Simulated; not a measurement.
# InGaAg2S4: single points about a listed cell, part 2 of 2

How do energy, forces, pressure and gap of InGaAg2S4 change under moves of single atoms, further strains and shifts, swapped elements? Each case is one self-consistent run.

DFT PBE, scalar-relativistic, plane waves, PAW.

### Step 4. A change within a subgroup

Against the listed cell: strain xx, yy, zz, yz, xz, xy = +6.1, -1.4, +1.5, +0.0, +0.0, -1.9 %; atoms moved by 0.03 Å root mean square, at most 0.05 Å.

Input file input.yaml:

```yaml
crystal:
  lattice:
    - [-3.1596644934, 2.9418655594, 5.5991569181]
    - [3.1596644934, -2.9418655594, 5.5991569181]
    - [3.0469029282, 2.8291039941, -5.5991569181]
  atoms:
    - { symbol: In, position: [0.503080687, 0.503080687, 0.0] }
    - { symbol: Ga, position: [0.7502109613, 0.2502109613, 0.5] }
    - { symbol: Ag, position: [0.2493012437, 0.7493012437, 0.5] }
    - { symbol: Ag, position: [-0.0044930536, -0.0044930536, 0.0] }
    - { symbol: S, position: [0.635653355, 0.5963364116, 0.4939467016] }
    - { symbol: S, position: [0.1023897099, 0.1417066534, 0.5060532984] }
    - { symbol: S, position: [0.8613925532, 0.3607245376, 0.9582599942] }
    - { symbol: S, position: [0.4024645434, 0.903132559, 0.0417400058] }
basis:
  ecutwfc: 420
kpoints:
  mp_grid: { grid: [8, 8, 8] }
hamiltonian:
  xc: pbe
scf:
  occupations: { method: gaussian, width: 0.02 }
output:
  forces: true
  stress: true
  eigenvalues: true
```

Launch:

```sh
> dft run input.yaml --threads 1 --pin off --max-ram 2560MiB --backend cpu --events-out ev --progress --plain --runs-dir out
```

Output:

```text
Warning: RAYON_NUM_THREADS=1 ignored (pool sized by the plan → 1); use --threads N
Engine: dft, x86_64-unknown-linux-gnu
Pseudopotentials: kind: paw
Pseudopotential: In, paw, valence charge 13, recommended cutoff 420 eV (normal), In.paw
Pseudopotential: Ga, paw, valence charge 13, recommended cutoff 420 eV (normal), Ga.paw
Pseudopotential: Ag, paw, valence charge 19, recommended cutoff 420 eV (normal), Ag.paw
Pseudopotential: S, paw, valence charge 6, recommended cutoff 420 eV (normal), S.paw
Functional definition: PBE
  parameter kappa = 0.804
  parameter beta = 0.06672455060314922
  exchange = pbe_x(kappa = kappa, mu = beta*pi^2/3)
  correlation = pbe_c(beta = beta)
Crystal: 8 atoms, lattice volume = 200.479 Å³
Basis set: ecut = 420 eV, 3925 PW (Γ), exchange–correlation on 96×96×96 points (8 copies of the dense FFT grid, shifted against one another)
Bands: 53, of which v1, the nominal top of the filled ones, is band 44 counted from 1 (43 counted from 0)
Symmetry: 2 space group operations
Space group: C2 (ITA 5), of the structure as read, at distance tolerance 5.9e-5 Å
k-points: 150 of 512 (time reversal used)
Non-local potential: In, projectors of the file, l = 0: 2, l = 1: 2, l = 2: 2, l = 3: 2
Non-local potential: Ga, projectors of the file, l = 0: 2, l = 1: 2, l = 2: 3, l = 3: 1
Non-local potential: Ag, projectors of the file, l = 0: 3, l = 1: 2, l = 2: 2, l = 3: 1
Non-local potential: S, projectors of the file, l = 0: 2, l = 1: 2, l = 2: 2
PAW form: soft (Blöchl's): semilocal exchange-correlation on the pseudo side does not see the compensation charge
PAW one-centre angular grid: In, 590 points (default); XC on 64 Gauss nodes
PAW one-centre angular grid: Ga, 590 points (default); XC on 64 Gauss nodes
PAW one-centre angular grid: Ag, 590 points (default); XC on 64 Gauss nodes
PAW one-centre angular grid: S, 110 points (default); XC on 64 Gauss nodes
Initial density: superposition of atomic densities (neutral atoms: chi_scale 0, normalization atom), corrected by the library's trained network
Initial wavefunctions: pseudopotential atomic-orbital guess
Functional: x = pbe(κ = 0.804, μ = 0.2195149727645171), c = pbe(β = 0.06672455060314922)
SCF iter   1: F=—  HF=-28173.829004 eV  |F-HF|=—  |Δ(HF+E_count)|=         —  Δρ=6.30e-4  dr2=4.84e-4  ethr=1.77e-3  ⟨swp⟩=6.4  Hψ=28794  notcnv=0  defer=6
preconditioner: auto → Resta (q_TF=auto, 2.378 Å⁻¹)  ε∞=4.9  [insulator: Δε(μ)=0.494 eV  Ē_g=11.299 eV  σ=0.020 eV  W_gap=1.00  n_scr=44 (ndim 8)  ℏωp=22.3 eV  f_vac=0.089  D(μ)=0.00/eV (n_scr^D=0)  ε∞_Penn≈4.9]
SCF iter   2: F=—  HF=-28173.832017 eV  |F-HF|=—  |Δ(HF+E_count)|=   3.01e-3  Δρ=3.69e-4  dr2=1.48e-4  ethr=5.50e-7  ⟨swp⟩=2.8  Hψ=18059  notcnv=0  defer=403
SCF iter   3: F=—  HF=-28173.832288 eV  |F-HF|=—  |Δ(HF+E_count)|=   2.70e-4  Δρ=9.05e-5  dr2=1.31e-5  ethr=1.68e-7  ⟨swp⟩=2.0  Hψ=11324  notcnv=0  defer=253
automatic band count: iteration 3 solves 52 bands in place of 53: the levels show a gap, and the empty bands left out lie too high to hold charge; the band table lists the bands solved (type scf.n_extra_bands for more)
SCF iter   4: F=—  HF=-28173.832272 eV  |F-HF|=—  |Δ(HF+E_count)|=   1.58e-5  Δρ=3.46e-5  dr2=2.39e-6  ethr=1.49e-8  ⟨swp⟩=2.0  Hψ=11324  notcnv=0  defer=253
SCF iter   5: F=—  HF=-28173.832275 eV  |F-HF|=—  |Δ(HF+E_count)|=   2.67e-6  Δρ=1.99e-5  dr2=7.80e-7  ethr=2.72e-9  ⟨swp⟩=2.0  Hψ=13724  notcnv=0  defer=253
SCF iter   6: F=-28173.832275 eV  HF=-28173.832275 eV  |F-HF|=5.02e-8  |Δ(HF+E_count)|=   5.07e-7  Δρ=5.88e-6  dr2=7.35e-8  ethr=1.14e-10  ⟨swp⟩=7.4  Hψ=38249  notcnv=0
SCF 1 converged in 6 iterations: F = -28173.832275 eV  dr2 = 7.35e-8
SCF converged after 6 iterations
Free energy (F): -28173.832275 eV
Harris-Foulkes:  -28173.832275 eV  (|F-HF|=5.02e-8)
Internal energy: -28173.832275 eV  (E = F + TS)
E sigma→0 (E₀):  -28173.832275 eV
Fermi energy:    6.169179 eV
--- Per-component energies (eV) ---
  E_band       = -986.418990
  E_kinetic    = 1832.879132
  E_local      = -11077.396972  (includes V_loc(G=0)·N_el)
  E_nonlocal   = 1073.022582
  E_hartree    = 4861.236481
  E_xc         = -1035.144728
  E_vxc        = -966.933836  (∫ρ·V_xc dr)
  E_paw        = -16357.217431  (= ΣΔE_a)
  E_vpaw       = -1570.467939  (= ΣTr[D̂ρ^β])
  E_aug_tail   = 0.000544  (compensation charges beyond the density's cutoff)
  E_ewald      = -7471.211884
  E_smearing   = -0.000000  (= −TS)
  E_closure    = -0.000000  (closes the sum)
  Σ components = -28173.832275   (vs F -28173.832275, Δ=0.00e0)
--- Forces (eV/Å), atoms counted from 1 ---
  atom   1  In     0.00000000     0.00000000     0.18429468
  atom   2  Ga     0.00000000     0.00000000     0.30646850
  atom   3  Ag     0.00000000     0.00000000     0.01872169
  atom   4  Ag     0.00000000     0.00000000     0.09634998
  atom   5  S     -0.33286831     0.01778132    -0.09915143
  atom   6  S      0.33286831    -0.01778132    -0.09915143
  atom   7  S      0.34347320    -0.04912473    -0.20376772
  atom   8  S     -0.34347320     0.04912473    -0.20376772
  max |Σ_I F_I| component: 3.45e-6 eV/Å
--- Stress (GPa, compression-positive) ---
       -4.179400       1.558333      -0.000000
        1.558333      -2.070692      -0.000000
       -0.000000      -0.000000      -2.601565
  P = ⅓ Tr σ = -2.9506 GPa (-29.506 kbar)
--- Band table (eV; the first three rows and the last of 150) ---
  k-point 0: bands = ["-84.2173", "-84.1844", "-47.7362", "-47.7343", "-47.7218", "-47.7113", "-47.6883", "-47.6784", "-8.7459", "-8.7332", "-8.7104", "-8.5786", "-8.5623", "-8.4165", "-8.4006", "-8.3641", "-8.2505", "-8.2267", "-7.0009", "-5.7533", "-5.7189", "-5.6981", "-0.4827", "1.2806", "1.9984", "2.1401", "2.3247", "2.3802", "2.4888", "2.5124", "2.5881", "2.7503", "3.0281", "3.2109", "3.3242", "3.3993", "3.6366", "4.0221", "4.2271", "4.4084", "4.5769", "5.6309", "5.8739", "5.9208", "6.4168", "8.8107", "9.2645", "10.4651", "10.5825", "10.8789", "11.0454", "11.3090"]
  k-point 1: bands = ["-84.2173", "-84.1844", "-47.7362", "-47.7343", "-47.7218", "-47.7113", "-47.6883", "-47.6784", "-8.7460", "-8.7337", "-8.7090", "-8.5785", "-8.5622", "-8.4206", "-8.4008", "-8.3674", "-8.2501", "-8.2266", "-6.9366", "-5.7949", "-5.7660", "-5.6900", "-0.4253", "1.1451", "1.9930", "2.0970", "2.1865", "2.3516", "2.5191", "2.6394", "2.7649", "2.7891", "3.1035", "3.1490", "3.3547", "3.5208", "3.6244", "3.8490", "4.2404", "4.5475", "4.6352", "5.1424", "5.6674", "5.8308", "7.0290", "8.8430", "9.6277", "10.0826", "10.5545", "10.9587", "11.1321", "11.4743"]
  k-point 2: bands = ["-84.2173", "-84.1844", "-47.7362", "-47.7343", "-47.7218", "-47.7113", "-47.6883", "-47.6784", "-8.7458", "-8.7353", "-8.7050", "-8.5785", "-8.5621", "-8.4309", "-8.4019", "-8.3735", "-8.2491", "-8.2263", "-6.7656", "-5.9196", "-5.8312", "-5.7026", "-0.2872", "0.8641", "1.8823", "2.0857", "2.1629", "2.3703", "2.5196", "2.6439", "2.7827", "2.9481", "3.0069", "3.2516", "3.3936", "3.6621", "3.7053", "3.8577", "4.2829", "4.5470", "4.7933", "4.9266", "5.5047", "5.6538", "7.6489", "8.7425", "9.6726", "9.8779", "10.8948", "11.0707", "11.2738", "11.7387"]
  k-point 149: bands = ["-84.2173", "-84.1844", "-47.7362", "-47.7343", "-47.7218", "-47.7113", "-47.6883", "-47.6784", "-8.7481", "-8.7211", "-8.7134", "-8.5787", "-8.5625", "-8.4418", "-8.4084", "-8.3574", "-8.2505", "-8.2270", "-6.5210", "-6.2752", "-5.8179", "-5.6917", "-0.0065", "0.5704", "2.1304", "2.2143", "2.2923", "2.3538", "2.5750", "2.6952", "2.7820", "3.1065", "3.1222", "3.2518", "3.3147", "3.3356", "3.5610", "3.7943", "4.7466", "4.8397", "4.8644", "4.8924", "5.2031", "5.3404", "8.2317", "8.8368", "8.9496", "9.2862", "9.4274", "9.7680", "10.6815", "10.8993"]
```

Run time: 3 min. Hardware: 1 thread of Intel Xeon at 2.70GHz, shared host; peak memory 1.2 GiB.

### Step 5. One atom moved

Against the listed cell: atom 5 (S) moved by 0.23 Å.

Input file input.yaml:

```yaml
crystal:
  lattice:
    - [-2.925832, 2.925832, 5.515976]
    - [2.925832, -2.925832, 5.515976]
    - [2.925832, 2.925832, -5.515976]
  atoms:
    - { symbol: In, position: [0.5, 0.5, 0.0] }
    - { symbol: Ga, position: [0.75, 0.25, 0.5] }
    - { symbol: Ag, position: [0.25, 0.75, 0.5] }
    - { symbol: Ag, position: [0.0, 0.0, 0.0] }
    - { symbol: S, position: [0.6715406014, 0.595562, 0.5304996014] }
    - { symbol: S, position: [0.103513, 0.141041, 0.507951] }
    - { symbol: S, position: [0.858959, 0.36691, 0.962472] }
    - { symbol: S, position: [0.404438, 0.896487, 0.037528] }
basis:
  ecutwfc: 420
kpoints:
  mp_grid: { grid: [8, 8, 8] }
hamiltonian:
  xc: pbe
scf:
  occupations: { method: gaussian, width: 0.02 }
output:
  forces: true
  stress: true
  eigenvalues: true
  populations: true
```

Launch:

```sh
> dft run input.yaml --threads 1 --pin off --max-ram 2560MiB --backend cpu --events-out ev --progress --plain --runs-dir out
```

Output:

```text
Warning: RAYON_NUM_THREADS=1 ignored (pool sized by the plan → 1); use --threads N
[... 11 set-up lines as earlier in the session ...]
Crystal: 8 atoms, lattice volume = 188.878 Å³
Basis set: ecut = 420 eV, 3691 PW (Γ), exchange–correlation on 96×96×96 points (8 copies of the dense FFT grid, shifted against one another)
Bands: 53, of which v1, the nominal top of the filled ones, is band 44 counted from 1 (43 counted from 0)
[... 2 set-up lines as earlier in the session ...]
k-points: 260 of 512 (time reversal used)
[... 12 set-up lines as earlier in the session ...]
SCF iter   1: F=—  HF=-28173.851658 eV  |F-HF|=—  |Δ(HF+E_count)|=         —  Δρ=6.16e-4  dr2=4.56e-4  ethr=1.77e-3  ⟨swp⟩=6.3  Hψ=52134  notcnv=0  defer=8
preconditioner: auto → Resta (q_TF=auto, 2.402 Å⁻¹)  ε∞=4.9  [insulator: Δε(μ)=0.597 eV  Ē_g=11.573 eV  σ=0.020 eV  W_gap=1.00  n_scr=36 (ndim 8)  ℏωp=22.9 eV  f_vac=0.071  D(μ)=0.00/eV (n_scr^D=0)  ε∞_Penn≈4.9]
SCF iter   2: F=—  HF=-28173.853238 eV  |F-HF|=—  |Δ(HF+E_count)|=   1.58e-3  Δρ=3.38e-4  dr2=1.22e-4  ethr=5.18e-7  ⟨swp⟩=2.6  Hψ=29084  notcnv=0  defer=651
SCF iter   3: F=—  HF=-28173.853536 eV  |F-HF|=—  |Δ(HF+E_count)|=   2.98e-4  Δρ=9.87e-5  dr2=1.53e-5  ethr=1.39e-7  ⟨swp⟩=2.0  Hψ=19664  notcnv=0  defer=651
SCF iter   4: F=—  HF=-28173.853536 eV  |F-HF|=—  |Δ(HF+E_count)|=   2.68e-7  Δρ=3.92e-5  dr2=2.54e-6  ethr=1.74e-8  ⟨swp⟩=2.0  Hψ=23824  notcnv=0  defer=651
SCF iter   5: F=—  HF=-28173.853537 eV  |F-HF|=—  |Δ(HF+E_count)|=   1.81e-6  Δρ=1.84e-5  dr2=7.04e-7  ethr=2.89e-9  ⟨swp⟩=2.0  Hψ=23824  notcnv=0  defer=651
```

Wall time 3.9 min (1 thread of Intel Xeon at 2.70GHz, shared host).

It was stopped at the time limit.

### Step 6. Substitution of an element, cell strained: Ag → Ru, first probe

The change: Ru takes all sites of Ag, and lengths are scaled by 1.001 as a first guess of the size; strain xx, yy, zz, yz, xz, xy = -0.6, -0.6, -0.6, +0.0, +0.0, +0.0 %.

Input file input.yaml:

```yaml
crystal:
  lattice:
    - [-2.9127975206, 2.9127975206, 5.4914025195]
    - [2.9127975206, -2.9127975206, 5.4914025195]
    - [2.9127975206, 2.9127975206, -5.4914025195]
  atoms:
    - { symbol: In, position: [0.5, 0.5, 0.0] }
    - { symbol: Ga, position: [0.75, 0.25, 0.5] }
    - { symbol: Ru, position: [0.25, 0.75, 0.5], spin: 1.0 }
    - { symbol: Ru, position: [0.0, 0.0, 0.0], spin: 1.0 }
    - { symbol: S, position: [0.63309, 0.595562, 0.492049] }
    - { symbol: S, position: [0.103513, 0.141041, 0.507951] }
    - { symbol: S, position: [0.858959, 0.36691, 0.962472] }
    - { symbol: S, position: [0.404438, 0.896487, 0.037528] }
basis:
  ecutwfc: 420
kpoints:
  mp_grid: { grid: [4, 4, 4] }
hamiltonian:
  xc: pbe
scf:
  occupations: { method: gaussian, width: 0.1 }
  lower_state_search: "off"
output:
  forces: true
  stress: true
  eigenvalues: true
  populations: true
magnetization:
  spin_polarized: true
```

Launch:

```sh
> dft run input.yaml --threads 1 --pin off --max-ram 2560MiB --backend cpu --events-out ev --progress --plain --runs-dir out
```

Output:

```text
Warning: RAYON_NUM_THREADS=1 ignored (pool sized by the plan → 1); use --threads N
[... 4 set-up lines as earlier in the session ...]
Pseudopotential: Ru, paw, valence charge 16, recommended cutoff 420 eV (normal), Ru.paw
[... 6 set-up lines as earlier in the session ...]
Crystal: 8 atoms, lattice volume = 186.365 Å³
Basis set: ecut = 420 eV, 3643 PW (Γ), exchange–correlation on 96×96×96 points (8 copies of the dense FFT grid, shifted against one another)
Bands: 51, of which v1, the nominal top of the filled ones, is band 41 counted from 1 (40 counted from 0)
[... 2 set-up lines as earlier in the session ...]
Magnetic group: BNS 82.39 (UNI 699), of the structure as read, at distance tolerance 5.7e-5 Å
k-points: 14 of 64 (time reversal used)
[... 2 set-up lines as earlier in the session ...]
Non-local potential: Ru, projectors of the file, l = 0: 3, l = 1: 2, l = 2: 2, l = 3: 1
[... 4 set-up lines as earlier in the session ...]
PAW one-centre angular grid: Ru, 590 points (default); XC on 64 Gauss nodes
[... 1 set-up line as earlier in the session ...]
Initial density: superposition of atomic densities (chi_scale 0.1, normalization cell, long waves kept (reshape's long-wave potential 0.03 eV rms))
Starting moments: Σ|m| = 2 μB on 2 of 8 sites
[... 2 set-up lines as earlier in the session ...]
SCF iter   1: F=—  HF=-24748.692095 eV  |F-HF|=—  |Δ(HF+E_count)|=         —  Δρ=5.71e-2 (↑5.71e-2 ↓3.97e-2)  dr2=3.36e1  dr2_m=2.16e-1  M=1.495 μB ∫|m|=1.602 μB  β_m=0.30  ethr=3.10e-3  ⟨swp⟩=6.8  Hψ=5167  notcnv=0
preconditioner: auto → Kerker (q_TF=auto, 2.379 Å⁻¹)  [metal: Δε(μ)=0.011 eV  Ē_g=11.086 eV  σ=0.100 eV  W_gap=0.06  n_scr=36 (ndim 8)  ℏωp=22.1 eV  f_vac=0.000  D(μ)=9.71/eV (n_scr^D=96)]
spin=Collinear: Kerker preconditioning applied to the charge; magnetization (m = ρ↑ − ρ↓) channel mixes plain (no charge-response kernel on spin).
SCF iter   2: F=—  HF=-24745.330530 eV  |F-HF|=—  |Δ(HF+E_count)|=    3.36e0  Δρ=1.92e-2 (↑1.65e-2 ↓1.92e-2)  dr2=1.15e0  dr2_m=9.38e-2  M=1.607 μB ∫|m|=1.643 μB  β_m=0.30  ethr=3.10e-3  ⟨swp⟩=3.0  Hψ=3129  notcnv=0  defer=67
SCF iter   3: F=—  HF=-24745.289326 eV  |F-HF|=—  |Δ(HF+E_count)|=   4.12e-2  Δρ=1.56e-2 (↑1.21e-2 ↓1.56e-2)  dr2=9.45e-1  dr2_m=6.25e-2  M=1.531 μB ∫|m|=1.560 μB  β_m=0.30  ethr=1.40e-3  ⟨swp⟩=2.0  Hψ=1729  notcnv=0  defer=61
SCF iter   4: F=—  HF=-24745.314592 eV  |F-HF|=—  |Δ(HF+E_count)|=   2.53e-2  Δρ=1.49e-2 (↑1.10e-2 ↓1.49e-2)  dr2=1.90e0  dr2_m=3.33e-2  M=1.634 μB ∫|m|=1.659 μB  β_m=0.30  ethr=1.15e-3  ⟨swp⟩=1.9  Hψ=1430  notcnv=0  defer=61
SCF iter   5: F=—  HF=-24745.243933 eV  |F-HF|=—  |Δ(HF+E_count)|=   7.07e-2  Δρ=4.34e-3 (↑4.11e-3 ↓4.34e-3)  dr2=2.97e-2  dr2_m=2.28e-2  M=1.546 μB ∫|m|=1.574 μB  β_m=0.30  ethr=1.15e-3  ⟨swp⟩=2.0  Hψ=1540  notcnv=0  defer=61
SCF iter   6: F=—  HF=-24745.252361 eV  |F-HF|=—  |Δ(HF+E_count)|=   8.43e-3  Δρ=3.85e-3 (↑3.85e-3 ↓2.51e-3)  dr2=1.09e-2  dr2_m=1.46e-2  M=1.530 μB ∫|m|=1.560 μB  β_m=0.30  ethr=3.62e-5  ⟨swp⟩=2.6  Hψ=2621  notcnv=0  defer=64
SCF iter   7: F=—  HF=-24745.259678 eV  |F-HF|=—  |Δ(HF+E_count)|=   7.32e-3  Δρ=2.63e-3 (↑2.63e-3 ↓2.20e-3)  dr2=2.47e-3  dr2_m=9.35e-3  M=1.526 μB ∫|m|=1.557 μB  β_m=0.30  ethr=1.33e-5  ⟨swp⟩=2.2  Hψ=2478  notcnv=0  defer=65
Mixer restart at iter 7: flushing history
spin-set hold released at iteration 7 (site moments contracting): the magnetisation degrees of freedom join the quasi-Newton model from the next iteration; the mixer history was flushed
SCF iter   8: F=—  HF=-24745.262230 eV  |F-HF|=—  |Δ(HF+E_count)|=   2.55e-3  Δρ=2.14e-3 (↑2.14e-3 ↓1.84e-3)  dr2=1.60e-3  dr2_m=6.45e-3  M=1.517 μB ∫|m|=1.548 μB  β_m=0.65  ethr=3.01e-6  ⟨swp⟩=1.7  Hψ=1747  notcnv=0  defer=65
SCF iter   9: F=—  HF=-24745.270764 eV  |F-HF|=—  |Δ(HF+E_count)|=   8.53e-3  Δρ=3.75e-3 (↑1.28e-3 ↓3.75e-3)  dr2=1.10e-1  dr2_m=3.68e-3  M=1.518 μB ∫|m|=1.549 μB  β_m=0.19  ethr=1.95e-6  ⟨swp⟩=2.0  Hψ=2513  notcnv=0  defer=65  recentre
[... 11 lines left out ...]
SCF iter  21: F=—  HF=-24745.264236 eV  |F-HF|=—  |Δ(HF+E_count)|=   8.65e-5  Δρ=2.30e-4 (↑2.30e-4 ↓2.05e-4)  dr2=2.69e-5  dr2_m=6.99e-5  M=1.569 μB ∫|m|=1.600 μB  β_m=0.89  ethr=2.64e-8  ⟨swp⟩=2.0  Hψ=2533  notcnv=0  defer=65
SCF iter  22: F=—  HF=-24745.264220 eV  |F-HF|=—  |Δ(HF+E_count)|=   1.61e-5  Δρ=1.56e-4 (↑8.00e-5 ↓1.56e-4)  dr2=8.09e-5  dr2_m=1.87e-5  M=1.553 μB ∫|m|=1.584 μB  β_m=0.97  ethr=2.64e-8  ⟨swp⟩=2.0  Hψ=2528  notcnv=0  defer=65
SCF iter  23: F=—  HF=-24745.264210 eV  |F-HF|=—  |Δ(HF+E_count)|=   1.02e-5  Δρ=6.75e-5 (↑2.92e-5 ↓6.75e-5)  dr2=1.39e-5  dr2_m=3.02e-6  M=1.545 μB ∫|m|=1.575 μB  β_m=1.00  ethr=2.64e-8  ⟨swp⟩=2.0  Hψ=2545  notcnv=0  defer=65
SCF iter  24: F=—  HF=-24745.264210 eV  |F-HF|=—  |Δ(HF+E_count)|=   3.20e-7  Δρ=2.13e-5 (↑1.97e-5 ↓2.13e-5)  dr2=3.87e-7  dr2_m=5.49e-7  M=1.541 μB ∫|m|=1.570 μB  β_m=1.00  ethr=1.70e-8  ⟨swp⟩=2.0  Hψ=2292  notcnv=0  defer=65
SCF iter  25: F=—  HF=-24745.264211 eV  |F-HF|=—  |Δ(HF+E_count)|=   9.78e-7  Δρ=8.26e-6 (↑8.26e-6 ↓5.47e-6)  dr2=1.59e-7  dr2_m=4.84e-8  M=1.537 μB ∫|m|=1.566 μB  β_m=0.94  ethr=4.72e-10  ⟨swp⟩=2.0  Hψ=2533  notcnv=0  defer=65
SCF iter  26: F=—  HF=-24745.264211 eV  |F-HF|=—  |Δ(HF+E_count)|=   3.84e-7  Δρ=1.40e-5 (↑9.57e-6 ↓1.40e-5)  dr2=1.56e-7  dr2_m=2.31e-7  M=1.537 μB ∫|m|=1.566 μB  β_m=0.97  ethr=1.22e-10  ⟨swp⟩=11.9  Hψ=6294  notcnv=0
iter 27 did not close the SCF: its close was put off for a magnetic moment that had not settled (scf_convergence_deferred on its scf_iter line)
SCF iter  27: F=-24745.264211 eV  HF=-24745.264211 eV  |F-HF|=2.45e-8  |Δ(HF+E_count)|=   2.97e-7  Δρ=5.50e-6 (↑2.92e-6 ↓5.50e-6)  dr2=4.42e-8  dr2_m=2.81e-8  M=1.536 μB ∫|m|=1.565 μB  β_m=0.99  ethr=1.22e-10  ⟨swp⟩=2.0  Hψ=5218  notcnv=0
iter 28 did not close the SCF: its close was put off for a magnetic moment that had not settled (scf_convergence_deferred on its scf_iter line)
SCF iter  28: F=-24745.264211 eV  HF=-24745.264211 eV  |F-HF|=5.91e-9  |Δ(HF+E_count)|=   1.32e-8  Δρ=2.80e-6 (↑2.65e-6 ↓2.80e-6)  dr2=8.57e-10  dr2_m=1.25e-8  M=1.536 μB ∫|m|=1.565 μB  β_m=0.99  ethr=5.39e-11  ⟨swp⟩=2.2  Hψ=5301  notcnv=0
Error: SIGTERM received: cancelled by the caller after 28 completed SCF iterations
```

Wall time 64 s (1 thread of Intel Xeon at 2.70GHz, shared host).

Time ran out before the run ended; nothing from it is used below.

### Step 7. Summary of results

What follows sums up all 2 parts.

| step | case | energy (meV/atom) | pressure (GPa) | largest force (eV/Å) | gap on the mesh (eV) |
| --- | --- | --- | --- | --- | --- |
|  | listed cell | 0 | 0.1 | 0.02 | 0.62 |
| 3 | one atom moved | +10.7 | 0.0 | 1.13 | 0.50 |
| 4 | a change within a subgroup | +26.5 | -3.0 | 0.40 | 0.50 |
| 5 | one atom moved | timeout |  |  |  |

Energies are counted from the listed cell, with the smearing taken to zero. 

In words: The listed cell carries 0.1 GPa and forces up to 0.02 eV/Å at this level, so it is close to this functional's equilibrium. No comparable point lies below the listed cell. The costliest is step 4, at 26 meV/atom. Among the distorted cells of the listed formula and level the largest force, 1.13 eV/Å, acts on S6 in step 3. 

The gaps are Kohn-Sham values of a semilocal functional, not quasiparticle or optical gaps. Such gaps usually fall short of the measured ones.
